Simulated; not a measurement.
**C8H16: single points with varied inputs**

Aim: run C8H16 under a spread of inputs, and see what each costs and gives.

Program: an electronic-structure code, Gaussian basis. Level of theory: the settings change from run to run. These are calculated values, not measurements.

## Step 1: The molecule

The geometry comes from an earlier relaxation with PBE0-D4 in a triple-zeta def2 set; it is a stationary point, not always the lowest conformer.

SMILES `CC/C=C/C(C)(C)C`, 24 atoms, charge 0, spin multiplicity 1.

Atoms are counted from 1 here; the program's logs count them from 0.

Bond lengths: C1–C2 1.525 Å, C1–H9 1.093 Å, C1–H10 1.094 Å, C1–H11 1.093 Å, C2–C3 1.493 Å, C2–H12 1.094 Å, C2–H13 1.097 Å, C3–C4 1.327 Å, C3–H14 1.089 Å, C4–C5 1.504 Å, C4–H15 1.092 Å, C5–C6 1.522 Å, C5–C7 1.532 Å, C5–C8 1.532 Å, C6–H16 1.093 Å, C6–H17 1.093 Å, C6–H18 1.093 Å, C7–H19 1.094 Å and more. Angles: C2–C1–H9 111.3°, C2–C1–H10 111.1°, C2–C1–H11 110.8°, H9–C1–H10 107.7°, H9–C1–H11 108.2°, H10–C1–H11 107.6°, C1–C2–C3 112.5°, C1–C2–H12 110.0°, C1–C2–H13 108.8°, C3–C2–H12 109.5°, C3–C2–H13 109.3°, H12–C2–H13 106.5°, C2–C3–C4 124.7°, C2–C3–H14 115.7°, C4–C3–H14 119.5°, C3–C4–C5 127.8°, C3–C4–H15 118.0°, C5–C4–H15 114.2° and more.

As a file:

```
C    -0.4375   -1.6728   -3.0542
C     0.6832   -0.9500   -2.3152
C     0.3846   -0.7674   -0.8636
C     0.2829    0.4069   -0.2543
C    -0.0287    0.6697    1.1938
C    -0.2436   -0.6118    1.9874
C    -1.2945    1.5289    1.2639
C     1.1380    1.4541    1.8015
H    -0.1841   -1.8275   -4.1057
H    -0.6324   -2.6531   -2.6105
H    -1.3662   -1.0990   -3.0082
H     0.8679    0.0254   -2.7759
H     1.6098   -1.5273   -2.4250
H     0.2273   -1.6825   -0.2952
H     0.4400    1.3086   -0.8492
H    -1.0805   -1.1915    1.5899
H     0.6473   -1.2446    1.9723
H    -0.4671   -0.3740    3.0306
H    -1.5240    1.7934    2.3002
H    -1.1706    2.4572    0.6995
H    -2.1521    0.9941    0.8483
H     0.9248    1.7179    2.8415
H     2.0578    0.8647    1.7785
H     1.3177    2.3807    1.2495
```

## Step 2: r2SCAN/def2-SVPD

Input file in.yaml:

```yaml
crystal:
  periodic: [false, false, false]
  atoms:
    - {symbol: C, position_ang: [-0.437489, -1.672809, -3.054210]}
    - {symbol: C, position_ang: [0.683200, -0.950038, -2.315150]}
    - {symbol: C, position_ang: [0.384630, -0.767398, -0.863574]}
    - {symbol: C, position_ang: [0.282940, 0.406884, -0.254332]}
    - {symbol: C, position_ang: [-0.028682, 0.669664, 1.193816]}
    - {symbol: C, position_ang: [-0.243625, -0.611755, 1.987392]}
    - {symbol: C, position_ang: [-1.294549, 1.528857, 1.263857]}
    - {symbol: C, position_ang: [1.138034, 1.454073, 1.801500]}
    - {symbol: H, position_ang: [-0.184124, -1.827515, -4.105681]}
    - {symbol: H, position_ang: [-0.632359, -2.653129, -2.610547]}
    - {symbol: H, position_ang: [-1.366231, -1.099010, -3.008167]}
    - {symbol: H, position_ang: [0.867851, 0.025401, -2.775858]}
    - {symbol: H, position_ang: [1.609784, -1.527328, -2.424976]}
    - {symbol: H, position_ang: [0.227259, -1.682517, -0.295179]}
    - {symbol: H, position_ang: [0.439992, 1.308552, -0.849202]}
    - {symbol: H, position_ang: [-1.080515, -1.191465, 1.589883]}
    - {symbol: H, position_ang: [0.647314, -1.244568, 1.972335]}
    - {symbol: H, position_ang: [-0.467109, -0.373996, 3.030597]}
    - {symbol: H, position_ang: [-1.523977, 1.793381, 2.300189]}
    - {symbol: H, position_ang: [-1.170581, 2.457206, 0.699543]}
    - {symbol: H, position_ang: [-2.152051, 0.994149, 0.848275]}
    - {symbol: H, position_ang: [0.924824, 1.717929, 2.841460]}
    - {symbol: H, position_ang: [2.057814, 0.864732, 1.778506]}
    - {symbol: H, position_ang: [1.317672, 2.380701, 1.249513]}
basis:
  gaussian: {orbitals: def2-SVPD}
hamiltonian: {xc: {name: r2SCAN}}
```

The run is started by

```sh
$ dft run in.yaml --threads 4 --pin off --events-out ev --progress --plain --max-ram 46080MiB --backend cuda --devices 0, --max-vram 37GiB
```

The program printed:

```text
Functional definition: r2SCAN
  name "r2SCAN"
  cite "Furness, Kaplan, Ning, Perdew & Sun, J. Phys. Chem. Lett. 11, 8208 (2020) doi:10.1021/acs.jpclett.0c02405"
  cite "Furness, Kaplan, Ning, Perdew & Sun, J. Phys. Chem. Lett. 11, 9248 (2020) doi:10.1021/acs.jpclett.0c03077"
  parent r2scan
  parameter k0 = 0.174
  parameter k1 = 0.065
  parameter a1 = 4.9479
  exchange = r2scan_x(k0 = k0, k1 = k1, a1 = a1)
  correlation = r2scan_c
2376 factors; their error is unknown
mean field evaluation 1: about -8527.4994 eV, gradient 8.5e1 eV
mean field evaluation 2: about -8512.2140 eV, gradient 1.1e2 eV
mean field evaluation 4: about -8545.8715 eV, gradient 8.0e0 eV
mean field evaluation 8: about -8546.0308 eV, gradient 2.5e-1 eV
mean field evaluation 16: about -8545.8906 eV, gradient 9.8e-4 eV
mean field -8545.89055076 eV, -314.0556851278 hartree, gradient 3.4e-5 eV, S^2 0.000000; 0 other end points of the search recorded, 0 dependent functions left out
reference -8545.89056903 eV, -314.0556857991 hartree; 32, 32 occupied and 256, 256 virtual orbitals, 2376 factors
Total energy: -8545.89056903 eV, -314.0556857991 hartree
```

Wall time 2.1 s (1 × H100 (card shared with other runs) with 4 threads of AMD EPYC 7R13, shared host).

## Step 3: r2SCAN50/cc-pVDZ

This run has charge +1, multiplicity 2, coordinates scaled by 0.96.

Input file in.yaml:

```yaml
crystal:
  periodic: [false, false, false]
  atoms:
    - {symbol: C, position_ang: [-0.419989, -1.605896, -2.932042]}
    - {symbol: C, position_ang: [0.655872, -0.912036, -2.222544]}
    - {symbol: C, position_ang: [0.369245, -0.736702, -0.829031]}
    - {symbol: C, position_ang: [0.271622, 0.390608, -0.244159]}
    - {symbol: C, position_ang: [-0.027534, 0.642878, 1.146063]}
    - {symbol: C, position_ang: [-0.233880, -0.587285, 1.907897]}
    - {symbol: C, position_ang: [-1.242767, 1.467703, 1.213303]}
    - {symbol: C, position_ang: [1.092512, 1.395910, 1.729440]}
    - {symbol: H, position_ang: [-0.176759, -1.754414, -3.941454]}
    - {symbol: H, position_ang: [-0.607065, -2.547003, -2.506125]}
    - {symbol: H, position_ang: [-1.311582, -1.055050, -2.887840]}
    - {symbol: H, position_ang: [0.833137, 0.024385, -2.664824]}
    - {symbol: H, position_ang: [1.545393, -1.466235, -2.327977]}
    - {symbol: H, position_ang: [0.218168, -1.615216, -0.283372]}
    - {symbol: H, position_ang: [0.422393, 1.256210, -0.815234]}
    - {symbol: H, position_ang: [-1.037295, -1.143806, 1.526288]}
    - {symbol: H, position_ang: [0.621422, -1.194785, 1.893441]}
    - {symbol: H, position_ang: [-0.448424, -0.359037, 2.909373]}
    - {symbol: H, position_ang: [-1.463018, 1.721646, 2.208182]}
    - {symbol: H, position_ang: [-1.123758, 2.358918, 0.671562]}
    - {symbol: H, position_ang: [-2.065969, 0.954383, 0.814344]}
    - {symbol: H, position_ang: [0.887831, 1.649212, 2.727801]}
    - {symbol: H, position_ang: [1.975502, 0.830143, 1.707366]}
    - {symbol: H, position_ang: [1.264965, 2.285473, 1.199532]}
basis:
  gaussian: {orbitals: cc-pVDZ}
total_charge: 1
magnetization: {spin_polarized: true, initial_magnetization: 1}
hamiltonian: {xc: {name: r2SCAN50}}
```

The run is started by

```sh
$ dft run in.yaml --threads 4 --pin off --events-out ev --progress --plain --max-ram 46080MiB --backend cpu
```

The program printed:

```text
Functional definition: r2SCAN50
  name "r2SCAN50"
  cite "Bursch, Neugebauer, Ehlert & Grimme, J. Chem. Phys. 156, 134105 (2022) doi:10.1063/5.0086040"
  cite "Furness, Kaplan, Ning, Perdew & Sun, J. Phys. Chem. Lett. 11, 8208 (2020) doi:10.1021/acs.jpclett.0c02405"
  cite "Furness, Kaplan, Ning, Perdew & Sun, J. Phys. Chem. Lett. 11, 9248 (2020) doi:10.1021/acs.jpclett.0c03077"
  parent r2scan
  parameter a = 0.5
  parameter k0 = 0.174
  parameter k1 = 0.065
  parameter a1 = 4.9479
  exchange = (1 - a)*r2scan_x(k0 = k0, k1 = k1, a1 = a1) + a*exact_x
  correlation = r2scan_c
2544 factors; their error is unknown
mean field evaluation 1: about -8529.3346 eV, gradient 4.9e1 eV
mean field evaluation 2: about -8534.1289 eV, gradient 3.8e1 eV
mean field evaluation 4: about -8541.2557 eV, gradient 1.6e0 eV
mean field evaluation 8: about -8541.2920 eV, gradient 9.9e-2 eV
mean field evaluation 16: about -8541.3166 eV, gradient 2.4e-3 eV
mean field -8541.31659954 eV, -313.8875955207 hartree, gradient 6.1e-5 eV, S^2 0.753844; 0 other end points of the search recorded, 0 dependent functions left out
reference -8541.31660785 eV, -313.8875958261 hartree; 32, 31 occupied and 160, 161 virtual orbitals, 2544 factors
Total energy: -8541.31660785 eV, -313.8875958261 hartree
```

Wall time 10 s (4 threads of AMD EPYC 7R13, shared host).

⟨S²⟩ 0.754.

## Step 4: RPBE/aug-cc-pVTZ

Options: a grid of angular degree 11.

Input file in.yaml:

```yaml
crystal:
  periodic: [false, false, false]
  atoms:
    - {symbol: C, position_ang: [-0.437489, -1.672809, -3.054210]}
    - {symbol: C, position_ang: [0.683200, -0.950038, -2.315150]}
    - {symbol: C, position_ang: [0.384630, -0.767398, -0.863574]}
    - {symbol: C, position_ang: [0.282940, 0.406884, -0.254332]}
    - {symbol: C, position_ang: [-0.028682, 0.669664, 1.193816]}
    - {symbol: C, position_ang: [-0.243625, -0.611755, 1.987392]}
    - {symbol: C, position_ang: [-1.294549, 1.528857, 1.263857]}
    - {symbol: C, position_ang: [1.138034, 1.454073, 1.801500]}
    - {symbol: H, position_ang: [-0.184124, -1.827515, -4.105681]}
    - {symbol: H, position_ang: [-0.632359, -2.653129, -2.610547]}
    - {symbol: H, position_ang: [-1.366231, -1.099010, -3.008167]}
    - {symbol: H, position_ang: [0.867851, 0.025401, -2.775858]}
    - {symbol: H, position_ang: [1.609784, -1.527328, -2.424976]}
    - {symbol: H, position_ang: [0.227259, -1.682517, -0.295179]}
    - {symbol: H, position_ang: [0.439992, 1.308552, -0.849202]}
    - {symbol: H, position_ang: [-1.080515, -1.191465, 1.589883]}
    - {symbol: H, position_ang: [0.647314, -1.244568, 1.972335]}
    - {symbol: H, position_ang: [-0.467109, -0.373996, 3.030597]}
    - {symbol: H, position_ang: [-1.523977, 1.793381, 2.300189]}
    - {symbol: H, position_ang: [-1.170581, 2.457206, 0.699543]}
    - {symbol: H, position_ang: [-2.152051, 0.994149, 0.848275]}
    - {symbol: H, position_ang: [0.924824, 1.717929, 2.841460]}
    - {symbol: H, position_ang: [2.057814, 0.864732, 1.778506]}
    - {symbol: H, position_ang: [1.317672, 2.380701, 1.249513]}
basis:
  gaussian: {orbitals: aug-cc-pVTZ, final_grid: {core_spheres: 5, valence_spheres: 4, degree: 11}}
hamiltonian: {xc: {name: RPBE}}
output: {forces: true}
```

The run is started by

```sh
$ dft run in.yaml --threads 4 --pin off --events-out ev --progress --plain --max-ram 46080MiB --backend cuda --devices 0, --max-vram 37GiB
```

The program printed:

```text
Functional definition: RPBE
  name "RPBE"
  cite "Hammer, Hansen & Nørskov, Phys. Rev. B 59, 7413 (1999) doi:10.1103/PhysRevB.59.7413"
  cite "Perdew, Burke & Ernzerhof, Phys. Rev. Lett. 77, 3865 (1996) doi:10.1103/PhysRevLett.77.3865"
  parameter kappa = 0.804
  parameter beta = 0.06672455060314922
  exchange = rpbe_x(kappa = kappa, mu = beta*pi^2/3)
  correlation = pbe_c(beta = beta)
2600 factors; their error is unknown
mean field evaluation 1: about -8527.4987 eV, gradient 1.2e2 eV
mean field evaluation 2: about -8350.0320 eV, gradient 2.7e2 eV
mean field evaluation 4: about -8558.2734 eV, gradient 3.2e1 eV
mean field evaluation 8: about -8560.7093 eV, gradient 3.3e-1 eV
mean field -8560.67552491 eV, -314.5990229061 hartree, gradient 1.3e-5 eV, S^2 0.000000; 0 other end points of the search recorded, 0 dependent functions left out
the calculation of the forces begins
reference -8560.67565491 eV, -314.5990276834 hartree; 32, 32 occupied and 704, 704 virtual orbitals, 2600 factors
Total energy: -8560.67565491 eV, -314.5990276834 hartree
Atom 0 at    -0.437489    -1.672809    -3.054210 Å, force    -0.044415    -0.306964    -0.090330 eV/Å
Atom 1 at     0.683200    -0.950038    -2.315150 Å, force     0.046425     0.285761    -0.125151 eV/Å
Atom 2 at     0.384630    -0.767398    -0.863574 Å, force     0.070100    -0.601964    -0.178145 eV/Å
Atom 3 at     0.282940     0.406884    -0.254332 Å, force     0.038880     0.523349     0.072254 eV/Å
Atom 4 at    -0.028682     0.669664     1.193816 Å, force     0.071014    -0.111032     0.054867 eV/Å
Atom 5 at    -0.243625    -0.611755     1.987392 Å, force    -0.148686    -0.185022     0.242682 eV/Å
Atom 6 at    -1.294549     1.528857     1.263857 Å, force    -0.165528     0.075836     0.028430 eV/Å
Atom 7 at     1.138034     1.454073     1.801500 Å, force     0.237304     0.458322     0.009288 eV/Å
Atom 8 at    -0.184124    -1.827515    -4.105681 Å, force     0.045308    -0.035938    -0.273137 eV/Å
Atom 9 at    -0.632359    -2.653129    -2.610547 Å, force    -0.021821    -0.149578     0.134746 eV/Å
Atom 10 at    -1.366231    -1.099010    -3.008167 Å, force    -0.345217     0.155092    -0.098783 eV/Å
Atom 11 at     0.867851     0.025401    -2.775858 Å, force    -0.004206     0.136375    -0.076193 eV/Å
Atom 12 at     1.609784    -1.527328    -2.424976 Å, force     0.362312    -0.156246    -0.038497 eV/Å
Atom 13 at     0.227259    -1.682517    -0.295179 Å, force    -0.076799    -0.217081     0.137714 eV/Å
Atom 14 at     0.439992     1.308552    -0.849202 Å, force     0.040434     0.213413    -0.149820 eV/Å
Atom 15 at    -1.080515    -1.191465     1.589883 Å, force    -0.204956    -0.199130    -0.098860 eV/Å
Atom 16 at     0.647314    -1.244568     1.972335 Å, force     0.197415    -0.171375     0.012058 eV/Å
Atom 17 at    -0.467109    -0.373996     3.030597 Å, force    -0.012572    -0.027375     0.212745 eV/Å
Atom 18 at    -1.523977     1.793381     2.300189 Å, force    -0.069750     0.076138     0.253425 eV/Å
Atom 19 at    -1.170581     2.457206     0.699543 Å, force    -0.019605     0.342524    -0.125610 eV/Å
Atom 20 at    -2.152051     0.994149     0.848275 Å, force    -0.288975    -0.012998    -0.117708 eV/Å
Atom 21 at     0.924824     1.717929     2.841460 Å, force    -0.039035    -0.040756     0.217301 eV/Å
Atom 22 at     2.057814     0.864732     1.778506 Å, force     0.351910    -0.137612     0.149239 eV/Å
Atom 23 at     1.317672     2.380701     1.249513 Å, force    -0.019537     0.086261    -0.152518 eV/Å
Dipole moment:     0.008916    -0.004493     0.000781 e Å
```

It took 3.4 s on 1 × H100 (card shared with other runs) with 4 threads of AMD EPYC 7R13, shared host; peak host memory 1.3 GiB.

Largest force 0.632 eV/Å, dipole 0.05 D.

## Step 5: LC-wPBE/6-31G*

Set apart from the defaults: a grid of angular degree 23, high accuracy.

in.yaml: that of step 4 with these lines changed.

```diff
@@ -28,4 +28,5 @@
 basis:
-  gaussian: {orbitals: aug-cc-pVTZ, final_grid: {core_spheres: 5, valence_spheres: 4, degree: 11}}
-hamiltonian: {xc: {name: RPBE}}
+  gaussian: {orbitals: "6-31G*", final_grid: {core_spheres: 8, valence_spheres: 7, degree: 23}}
+hamiltonian: {xc: {name: LC-wPBE}}
+accuracy: high
 output: {forces: true}
```

The run is started by

```sh
$ dft run in.yaml --threads 4 --pin off --events-out ev --progress --plain --max-ram 46080MiB --backend cpu
```

The program printed:

```text
Functional definition: LC-wPBE
  name "LC-wPBE"
  cite "Vydrov & Scuseria, J. Chem. Phys. 125, 234109 (2006) doi:10.1063/1.2409292"
  cite "Heyd & Scuseria, J. Chem. Phys. 120, 7274 (2004) doi:10.1063/1.1668634"
  cite "Ernzerhof & Perdew, J. Chem. Phys. 109, 3313 (1998) doi:10.1063/1.476928"
  cite "Perdew, Burke & Ernzerhof, Phys. Rev. Lett. 77, 3865 (1996) doi:10.1103/PhysRevLett.77.3865"
  parent pbe
  parameter omega = 0.4/bohr
  exchange = pbe_x_sr(omega) + exact_x_lr(omega)
  correlation = pbe_c
3867 factors; integrals over basis functions are off by at most 2.2e-8 eV
930 factors; integrals over basis functions are off by at most 2.4e-9 eV
mean field evaluation 1: about -8547.6410 eV, gradient 4.2e1 eV
mean field evaluation 2: about -8550.6165 eV, gradient 2.5e1 eV
mean field evaluation 4: about -8552.0103 eV, gradient 9.8e-1 eV
mean field evaluation 8: about -8552.0128 eV, gradient 2.6e-2 eV
mean field evaluation 16: about -8552.0128 eV, gradient 5.9e-6 eV
mean field -8552.01284781 eV, -314.2806753945 hartree, gradient 5.9e-8 eV, S^2 0.000000; 0 other end points of the search recorded, 0 dependent functions left out
the calculation of the forces begins
reference -8552.01284781 eV, -314.2806753945 hartree; 32, 32 occupied and 120, 120 virtual orbitals, 3867 factors
Total energy: -8552.01284781 eV, -314.2806753945 hartree
Atom 0 at    -0.437489    -1.672809    -3.054210 Å, force    -0.030000    -0.001974     0.000447 eV/Å
Atom 1 at     0.683200    -0.950038    -2.315150 Å, force     0.109614    -0.031101    -0.171955 eV/Å
Atom 2 at     0.384630    -0.767398    -0.863574 Å, force    -0.063515    -0.001987     0.178767 eV/Å
Atom 3 at     0.282940     0.406884    -0.254332 Å, force     0.029705    -0.018247    -0.133798 eV/Å
Atom 4 at    -0.028682     0.669664     1.193816 Å, force    -0.018110     0.076338     0.095634 eV/Å
Atom 5 at    -0.243625    -0.611755     1.987392 Å, force    -0.008474    -0.019771     0.036622 eV/Å
Atom 6 at    -1.294549     1.528857     1.263857 Å, force     0.013988    -0.016819     0.005482 eV/Å
Atom 7 at     1.138034     1.454073     1.801500 Å, force    -0.013461    -0.014359     0.003675 eV/Å
Atom 8 at    -0.184124    -1.827515    -4.105681 Å, force     0.007823    -0.003448    -0.043281 eV/Å
Atom 9 at    -0.632359    -2.653129    -2.610547 Å, force    -0.005687    -0.039975     0.013366 eV/Å
Atom 10 at    -1.366231    -1.099010    -3.008167 Å, force    -0.035720     0.020280    -0.001998 eV/Å
Atom 11 at     0.867851     0.025401    -2.775858 Å, force     0.003786     0.026043    -0.034179 eV/Å
Atom 12 at     1.609784    -1.527328    -2.424976 Å, force     0.018538     0.001883    -0.004876 eV/Å
Atom 13 at     0.227259    -1.682517    -0.295179 Å, force    -0.001347    -0.053611     0.008482 eV/Å
Atom 14 at     0.439992     1.308552    -0.849202 Å, force     0.007528     0.044374    -0.024503 eV/Å
Atom 15 at    -1.080515    -1.191465     1.589883 Å, force    -0.044346    -0.030757    -0.018827 eV/Å
Atom 16 at     0.647314    -1.244568     1.972335 Å, force     0.046727    -0.032263     0.003576 eV/Å
Atom 17 at    -0.467109    -0.373996     3.030597 Å, force    -0.013095    -0.001078     0.057514 eV/Å
Atom 18 at    -1.523977     1.793381     2.300189 Å, force    -0.024453     0.017987     0.044440 eV/Å
Atom 19 at    -1.170581     2.457206     0.699543 Å, force    -0.001253     0.053967    -0.023037 eV/Å
Atom 20 at    -2.152051     0.994149     0.848275 Å, force    -0.050548    -0.020739    -0.022019 eV/Å
Atom 21 at     0.924824     1.717929     2.841460 Å, force     0.005290     0.018542     0.050545 eV/Å
Atom 22 at     2.057814     0.864732     1.778506 Å, force     0.054271    -0.023973     0.001400 eV/Å
Atom 23 at     1.317672     2.380701     1.249513 Å, force     0.012741     0.050689    -0.021476 eV/Å
Dipole moment:    -0.001302    -0.003390    -0.000201 e Å
```

Wall time 7 s (4 threads of AMD EPYC 7R13, shared host).

Largest force 0.206 eV/Å, dipole 0.02 D.

(Continued in part 2 of 2.)
